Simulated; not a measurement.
**Ge(110) (Fd-3m bulk, slab 7 Å thick) with one Sn in place of Ge in a 2 × 1 cell: relaxation and tunnelling images**

The task: relax Ge(110) (Fd-3m bulk, slab 7 Å thick) with one Sn in place of Ge in a 2 × 1 cell and compute the vacuum tail of its states by energy, as an STM tip samples it.

Program: an electronic-structure code. Level of theory: DFT PBE, scalar-relativistic, plane waves, PAW. These are calculated values, not measurements.

## (1) The system as given

The structure is monoclinic, space group Pm (No. 6). The conventional cell has a = 5.658 Å, b = 8.001 Å, c = 26.001 Å, α = 90.00°, β = 90.00°, γ = 90.00°. Ge (site symmetry 1) is surrounded by 3 Ge at 2.45 Å. Around Ge (site symmetry m) lie 3 Ge at 2.45 Å. Ge (site symmetry m) has 4 Ge at 2.45 Å as nearest neighbours. Ge (site symmetry 1) is surrounded by 4 Ge at 2.45 Å. Ge (site symmetry m) has 3 Ge at 2.45 Å and 1 Sn at 2.45 Å as nearest neighbours. Only part of the 12 independent sites is listed.

Coordinates:

```xyz
16
Lattice="8.0010 0.0000 0.0000 0.0000 5.6575 0.0000 0.0000 0.0000 26.0007" Properties=species:S:1:pos:R:3 pbc="T T T"
Ge    2.0002    0.0000   10.0000
Ge    6.0007    0.0000   10.0000
Ge    0.0000    1.4144   10.0000
Ge    4.0005    1.4144   10.0000
Ge    0.0000    2.8288   12.0002
Ge    4.0005    2.8288   12.0002
Ge    2.0002    4.2432   12.0002
Ge    6.0007    4.2432   12.0002
Ge    2.0002    0.0000   14.0005
Ge    6.0007    0.0000   14.0005
Ge    0.0000    1.4144   14.0005
Ge    4.0005    1.4144   14.0005
Sn    0.0000    2.8288   16.0007
Ge    4.0005    2.8288   16.0007
Ge    2.0002    4.2432   16.0007
Ge    6.0007    4.2432   16.0007
```

Slab cut from the bulk at the bulk's listed lattice constants, lower half held.

## (2) Relaxing the atoms

input.yaml reads:

```yaml
crystal:
  lattice:
    - [8.0009698, 0.0, 0.0]
    - [0.0, 5.65754, 0.0]
    - [0.0, 0.0, 26.000727134]
  atoms:
    - { symbol: Ge, position: [0.25, 0.0, 0.3846046285] }
    - { symbol: Ge, position: [0.75, 0.0, 0.3846046285] }
    - { symbol: Ge, position: [0.0, 0.25, 0.3846046285] }
    - { symbol: Ge, position: [0.5, 0.25, 0.3846046285] }
    - { symbol: Ge, position: [0.0, 0.5, 0.4615348792] }
    - { symbol: Ge, position: [0.5, 0.5, 0.4615348792] }
    - { symbol: Ge, position: [0.25, 0.75, 0.4615348792] }
    - { symbol: Ge, position: [0.75, 0.75, 0.4615348792] }
    - { symbol: Ge, position: [0.25, 0.0, 0.5384651208] }
    - { symbol: Ge, position: [0.75, 0.0, 0.5384651208] }
    - { symbol: Ge, position: [0.0, 0.25, 0.5384651208] }
    - { symbol: Ge, position: [0.5, 0.25, 0.5384651208] }
    - { symbol: Sn, position: [0.0, 0.5, 0.6153953715] }
    - { symbol: Ge, position: [0.5, 0.5, 0.6153953715] }
    - { symbol: Ge, position: [0.25, 0.75, 0.6153953715] }
    - { symbol: Ge, position: [0.75, 0.75, 0.6153953715] }
basis:
  ecutwfc: 420.0
  fft_grid_basis: typed
kpoints:
  mp_grid: { grid: [4, 5, 1] }
hamiltonian:
  xc: pbe
  pseudopotentials: { kind: paw }
scf:
  occupations: { method: gaussian, width: 0.1 }
output:
  forces: true
  eigenvalues: true
efield:
  axis: 3
  dipole_correction: true
  ramp_width: 0.04
relax:
  adjacent_minimum: "off"
  f_tol: 0.04
  max_steps: 40
  constraints: [{ sites: [0, 1, 2, 3, 4, 5, 6, 7] }]
```

Run with:

```
$ dft run input.yaml --threads 4 --pin off --max-ram 8847MiB --backend cpu --events-out ev --progress --plain --runs-dir out
```

Standard output:

```text
Warning: RAYON_NUM_THREADS=4 ignored (pool sized by the plan → 4); use --threads N
Engine: dft, x86_64-unknown-linux-gnu
Pseudopotentials: kind: paw
Pseudopotential: Ge, paw, valence charge 14, recommended cutoff 420 eV (normal), Ge.paw
Pseudopotential: Sn, paw, valence charge 14, recommended cutoff 420 eV (normal), Sn.paw
Functional definition: PBE
  parameter kappa = 0.804
  parameter beta = 0.06672455060314922
  exchange = pbe_x(kappa = kappa, mu = beta*pi^2/3)
  correlation = pbe_c(beta = beta)
Crystal: 16 atoms, lattice volume = 1176.944 Å³
Basis set: ecut = 420 eV, 23119 PW (Γ), exchange–correlation on 108×80×360 points (8 copies of the dense FFT grid, shifted against one another)
Bands: 135, of which v1, the nominal top of the filled ones, is band 112 counted from 1 (111 counted from 0)
Symmetry: 2 space group operations
Space group: Pm (ITA 6), of the structure as read, at distance tolerance 1.1e-4 Å
k-points: 9 of 20 (time reversal used)
Non-local potential: Ge, projectors of the file, l = 0: 2, l = 1: 2, l = 2: 3, l = 3: 1
Non-local potential: Sn, projectors of the file, l = 0: 2, l = 1: 2, l = 2: 2, l = 3: 2
PAW form: soft (Blöchl's): semilocal exchange-correlation on the pseudo side does not see the compensation charge
PAW one-centre angular grid: Ge, 590 points (default); XC on 64 Gauss nodes
PAW one-centre angular grid: Sn, 590 points (default); XC on 64 Gauss nodes
Initial density: superposition of atomic densities (neutral atoms: chi_scale 0, normalization atom), corrected by the library's trained network
Initial wavefunctions: pseudopotential atomic-orbital guess
Functional: x = pbe(κ = 0.804, μ = 0.2195149727645171), c = pbe(β = 0.06672455060314922)
SCF iter   1: F=—  HF=-70441.638170 eV  |F-HF|=—  |Δ(HF+E_count)|=         —  Δρ=1.82e-3  dr2=1.35e-1  ethr=1.77e-3  p=0.019 e·Å  D=2.87e-3 V/Å  ΔV_dip=-0.07 eV  dr2_dipole=2.00e-2  V_vac-E_F(+/−)=4.58/4.65 eV  ⟨swp⟩=6.4  Hψ=4604  notcnv=0  defer=35
efield: sawtooth ramp at fractional position 0.9800 (placed from the atoms, in the widest stretch of the axis that holds none; the zero of the levels goes with the place), width 0.0400; the density the first Hamiltonian is built on has a dipole p = 0.019 e·Å; the dipole correction subtracts the counter field D = 2.87e-3 V/Å, which shifts the + side's vacuum level by -0.07 eV against the − side's; the planar-averaged density in the ramp window peaks in size at 7.5e-6 e/Å³
preconditioner: auto → LDOS  [metal: Δε(μ)=0.026 eV  Ē_g=21.820 eV  σ=0.100 eV  W_gap=0.15  n_scr=178 (ndim 8)  ℏωp=16.2 eV  f_vac=0.639  D(μ)=8.69/eV (n_scr^D=28)  β→1.0]
SCF iter   2: F=—  HF=-70441.624109 eV  |F-HF|=—  |Δ(HF+E_count)|=   1.41e-2  Δρ=9.22e-4  dr2=2.77e-2  ethr=6.03e-5  p=0.019 e·Å  D=2.89e-3 V/Å  ΔV_dip=-0.08 eV  dr2_dipole=4.20e-3  V_vac-E_F(+/−)=4.55/4.63 eV  ⟨swp⟩=2.0  Hψ=1786  notcnv=0  defer=99
SCF iter   3: F=—  HF=-70441.621629 eV  |F-HF|=—  |Δ(HF+E_count)|=   2.48e-3  Δρ=3.38e-4  dr2=3.89e-3  ethr=1.24e-5  p=0.023 e·Å  D=3.53e-3 V/Å  ΔV_dip=-0.09 eV  dr2_dipole=2.53e-4  V_vac-E_F(+/−)=4.55/4.64 eV  ⟨swp⟩=3.0  Hψ=2256  notcnv=0  defer=99
SCF iter   4: F=—  HF=-70441.621128 eV  |F-HF|=—  |Δ(HF+E_count)|=   5.01e-4  Δρ=9.31e-5  dr2=3.44e-4  ethr=1.74e-6  p=0.023 e·Å  D=3.57e-3 V/Å  ΔV_dip=-0.09 eV  dr2_dipole=5.44e-5  V_vac-E_F(+/−)=4.54/4.64 eV  ⟨swp⟩=3.0  Hψ=2246  notcnv=0  defer=99
iter 5 did not close the SCF: its close was put off for the readings that it lacked (scf_convergence_deferred on its scf_iter line)
SCF iter   5: F=-70441.621177 eV  HF=-70441.621203 eV  |F-HF|=2.55e-5  |Δ(HF+E_count)|=   7.48e-5  Δρ=3.67e-5  dr2=3.89e-5  ethr=1.54e-7  p=0.023 e·Å  D=3.58e-3 V/Å  ΔV_dip=-0.09 eV  dr2_dipole=5.36e-6  V_vac-E_F(+/−)=4.54/4.63 eV  ⟨swp⟩=3.0  Hψ=1914  notcnv=0  defer=97
SCF iter   6: F=-70441.621206 eV  HF=-70441.621206 eV  |F-HF|=5.22e-8  |Δ(HF+E_count)|=   3.52e-6  Δρ=1.02e-5  dr2=2.84e-6  ethr=1.74e-8  p=0.023 e·Å  D=3.61e-3 V/Å  ΔV_dip=-0.09 eV  dr2_dipole=3.97e-8  V_vac-E_F(+/−)=4.54/4.63 eV  ⟨swp⟩=11.7  Hψ=6078  notcnv=0
SCF 1 converged in 6 iterations: F = -70441.621206 eV  dr2 = 2.84e-6
relax step   1: F+E_penalty+E_count = -70441.62120606 eV  Δ(F+E_penalty+E_count) = +0.000e0 eV  max|allowed force component| = 1.432e0 eV/Å  Δτ_max = 0.0000 Å  (6 SCF iters, dr2 threshold 4.00e-5 eV, accepted)
[... from here on, the SCF cycles and remarks between the steps are left out ...]
relax step   2: F+E_penalty+E_count = -70442.16534866 eV  Δ(F+E_penalty+E_count) = -5.441e-1 eV  max|allowed force component| = 3.106e-1 eV/Å  Δτ_max = 0.1946 Å  (5 SCF iters, dr2 threshold 1.00e-4 eV, accepted)
relax step   3: F+E_penalty+E_count = -70442.29613544 eV  Δ(F+E_penalty+E_count) = -1.308e-1 eV  max|allowed force component| = 1.885e-1 eV/Å  Δτ_max = 0.1951 Å  (7 SCF iters, dr2 threshold 6.03e-6 eV, accepted)
relax step   4: F+E_penalty+E_count = -70442.40511393 eV  Δ(F+E_penalty+E_count) = -1.090e-1 eV  max|allowed force component| = 2.774e-1 eV/Å  Δτ_max = 0.2000 Å  (7 SCF iters, dr2 threshold 2.22e-6 eV, accepted)
relax step   5: F+E_penalty+E_count = -70442.49535550 eV  Δ(F+E_penalty+E_count) = -9.024e-2 eV  max|allowed force component| = 2.305e-1 eV/Å  Δτ_max = 0.1939 Å  (6 SCF iters, dr2 threshold 2.83e-5 eV, accepted)
relax step   6: F+E_penalty+E_count = -70442.54693573 eV  Δ(F+E_penalty+E_count) = -5.158e-2 eV  max|allowed force component| = 2.041e-1 eV/Å  Δτ_max = 0.1924 Å  (6 SCF iters, dr2 threshold 3.67e-5 eV, accepted)
relax step   7: F+E_penalty+E_count = -70442.58501602 eV  Δ(F+E_penalty+E_count) = -3.808e-2 eV  max|allowed force component| = 1.882e-1 eV/Å  Δτ_max = 0.1950 Å  (6 SCF iters, dr2 threshold 2.87e-5 eV, accepted)
relax step   8: F+E_penalty+E_count = -70442.61274837 eV  Δ(F+E_penalty+E_count) = -2.773e-2 eV  max|allowed force component| = 6.605e-2 eV/Å  Δτ_max = 0.1902 Å  (6 SCF iters, dr2 threshold 2.78e-5 eV, accepted)
relax step   9: F+E_penalty+E_count = -70442.61654594 eV  Δ(F+E_penalty+E_count) = -3.798e-3 eV  max|allowed force component| = 5.539e-2 eV/Å  Δτ_max = 0.1049 Å  (8 SCF iters, accepted)
relax step  10: F+E_penalty+E_count = -70442.61560038 eV  Δ(F+E_penalty+E_count) = +9.456e-4 eV  max|allowed force component| = 5.498e-2 eV/Å  Δτ_max = 0.0366 Å  (7 SCF iters, rejected (line search))
relax step  11: F+E_penalty+E_count = -70442.61714067 eV  Δ(F+E_penalty+E_count) = -5.947e-4 eV  max|allowed force component| = 1.335e-2 eV/Å  Δτ_max = 0.0178 Å  (7 SCF iters, accepted)
SCF converged after 7 iterations
Free energy (F): -70442.617141 eV
Harris-Foulkes:  -70442.617141 eV  (|F-HF|=7.04e-8)
Internal energy: -70442.542622 eV  (E = F + TS)
E sigma→0 (E₀):  -70442.579882 eV
Entropy (-TS):   -0.074518 eV (-4.657 meV/atom)
Fermi energy:    -0.532939 eV
Dipole field:    D = 0.011274 V/Å  (p = 0.073330 e·Å, saw-weighted, corrected)
Work function:   Φ+ = 4.4349 eV   Φ− = 4.7280 eV
Levels:          The Fermi level and band energies are counted from a zero that moves with the ramp; work functions are not
--- Per-component energies (eV) ---
  E_band       = -4295.284103
  E_kinetic    = 1842.189021
  E_local      = -243538.807768  (includes V_loc(G=0)·N_el)
  E_nonlocal   = 6223.961068
  E_hartree    = 118618.580185
  E_xc         = -1507.861796
  E_vxc        = -1052.678191  (∫ρ·V_xc dr)
  E_paw        = -34411.048011  (= ΣΔE_a)
  E_vpaw       = -5006.846150  (= ΣTr[D̂ρ^β])
  E_aug_tail   = 0.004705  (compensation charges beyond the density's cutoff)
  E_efield     = 0.000413  (sawtooth field / dipole correction)
  E_vefield    = -0.217110  (∫n·V_field dr)
  E_ewald      = 82330.439560
  E_smearing   = -0.074518  (= −TS)
  E_closure    = -0.000000  (closes the sum)
  Σ components = -70442.617141   (vs F -70442.617141, Δ=0.00e0)
--- Forces (eV/Å), atoms counted from 1 ---
  atom   1  Ge     0.01645772     0.12913604    -0.12802460
  atom   2  Ge    -0.01645772     0.12913604    -0.12802460
  atom   3  Ge     0.00000000    -0.23849558    -0.37436391
  atom   4  Ge     0.00000000    -0.08237367    -0.38326110
  atom   5  Ge     0.00000000    -0.25141291     0.31342205
  atom   6  Ge     0.00000000    -0.29949148     0.21851763
  atom   7  Ge     0.01684270     0.31623076     0.23599564
  atom   8  Ge    -0.01684270     0.31623076     0.23599564
  atom   9  Ge    -0.00157794    -0.00464903     0.00040696
  atom  10  Ge     0.00157794    -0.00464903     0.00040696
  atom  11  Ge     0.00000000    -0.00630175    -0.00128512
  atom  12  Ge     0.00000000    -0.00437581    -0.00358819
  atom  13  Sn     0.00000000     0.00179979     0.01335373
  atom  14  Ge     0.00000000     0.00169685    -0.00005061
  atom  15  Ge    -0.00545278    -0.00121751     0.00027828
  atom  16  Ge     0.00545278    -0.00121751     0.00027828
  max |Σ_I F_I| component: 5.70e-5 eV/Å
--- Band table (eV; the first three rows and the last of 9) ---
  k-point 0: bands = ["-25.1515", "-25.1382", "-25.1350", "-25.1349", "-25.1286", "-25.1168", "-25.1162", "-25.0941", "-25.0886", "-25.0867", "-25.0788", "-25.0694", "-25.0662", "-25.0549", "-25.0445", "-25.0353", "-25.0327", "-25.0309", "-25.0282", "-25.0147", "-25.0141", "-25.0014", "-24.9968", "-24.9946", "-24.9857", "-24.9739", "-24.9593", "-24.9566", "-24.9523", "-24.9479", "-24.9458", "-24.9419", "-24.9211", "-24.9179", "-24.9170", "-24.9079", "-24.9069", "-24.8990", "-24.8887", "-24.8734", "-24.8638", "-24.8549", "-24.8403", "-24.8348", "-24.8196", "-24.8166", "-24.7910", "-24.7687", "-24.7489", "-24.7320", "-24.7288", "-24.7240", "-24.6931", "-24.6852", "-24.6705", "-24.6687", "-24.6473", "-24.6233", "-24.6076", "-24.5967", "-24.5875", "-24.5874", "-24.5862", "-24.5794", "-24.5794", "-24.5775", "-24.5663", "-24.5478", "-24.5463", "-24.5452", "-24.5378", "-24.5357", "-24.5303", "-24.5288", "-24.5030", "-22.0720", "-22.0229", "-22.0009", "-21.9025", "-21.8911", "-12.4090", "-11.3770", "-10.5452", "-10.4207", "-10.0009", "-9.3989", "-9.3308", "-9.1026", "-8.3653", "-7.8592", "-7.6707", "-7.0244", "-6.8461", "-6.7896", "-5.1314", "-3.9225", "-3.8456", "-3.6713", "-3.4613", "-3.3139", "-2.9115", "-2.8527", "-2.7604", "-2.5505", "-2.3373", "-1.9976", "-1.8461", "-1.6844", "-1.0354", "-0.8640", "-0.7609", "-0.5937", "-0.2396", "-0.1574", "-0.0706", "0.6417", "0.8370", "1.0824", "1.2378", "1.5093", "1.7187", "1.8214", "1.9261", "2.0240", "2.1985", "2.4313", "2.8634", "2.9781", "3.2347", "3.4885", "3.5151", "3.8828", "4.0374", "4.1455", "4.2781"]
[... 3 lines left out ...]
--- Relaxed structure (11 steps of the walk, 10 accepted, 0 SCFs on fresh bases) ---
  F+E_penalty+E_count = -70442.61714067 eV   max|allowed force component| = 1.335e-2 eV/Å
  atoms:
    - { symbol: Ge, position: [0.25, 0.0, 0.3846046285] }
    - { symbol: Ge, position: [0.7500000000000001, 0.0, 0.3846046285] }
    - { symbol: Ge, position: [0.0, 0.25, 0.3846046285] }
    - { symbol: Ge, position: [0.5, 0.25, 0.3846046285] }
    - { symbol: Ge, position: [0.0, 0.5, 0.4615348792] }
    - { symbol: Ge, position: [0.5, 0.5, 0.4615348792] }
    - { symbol: Ge, position: [0.25, 0.75, 0.4615348792] }
    - { symbol: Ge, position: [0.7500000000000001, 0.75, 0.4615348792] }
    - { symbol: Ge, position: [0.2522472591145107, -0.020954342261254397, 0.5462096751416197] }
    - { symbol: Ge, position: [0.7477527408854893, -0.020954342261254397, 0.5462096751416197] }
    - { symbol: Ge, position: [0.0, 0.23973963707196483, 0.5391820842976901] }
    - { symbol: Ge, position: [0.5, 0.2515117053025791, 0.5408244915865821] }
    - { symbol: Sn, position: [0.0, 0.5696164992731478, 0.6121437875168033] }
    - { symbol: Ge, position: [0.5, 0.5577616799489261, 0.608520131139128] }
    - { symbol: Ge, position: [0.271329592055844, 0.8252133873581811, 0.6377280376710348] }
    - { symbol: Ge, position: [0.7286704079441563, 0.8252133873581811, 0.6377280376710348] }
```

Wall time 11 min (4 threads of AMD EPYC 7R43 (Zen 3), shared host); peak memory 3.5 GiB.

The steps of the relaxation:

| step | energy from step 1 (eV/cell) | largest force component (eV/Å) |
| --- | --- | --- |
| 1 | 0.0000 | 1.4318 |
| 2 | -0.5441 | 0.3106 |
| 3 | -0.6749 | 0.1885 |
| 4 | -0.7839 | 0.2774 |
| 5 | -0.8742 | 0.2305 |
| 6 | -0.9257 | 0.2041 |
| 7 | -0.9638 | 0.1882 |
| 8 | -0.9915 | 0.0660 |
| 9 | -0.9953 | 0.0554 |
| 10 | -0.9944 | 0.0550 |
| 11 | -0.9959 | 0.0134 |

Step 1 is the start. Step 10 was tried and not accepted.

The cell repeats along c, and a dipole correction in the vacuum removes the field between the copies.

Atoms 1, 2, 3, 4, 5, 6, 7, 8, counted from 1, stay fixed.

This gives work function 4.43 eV (top face), 4.73 eV (bottom face); dipole along +c 0.073 e·Å per cell.

[end of part 1 of 2]
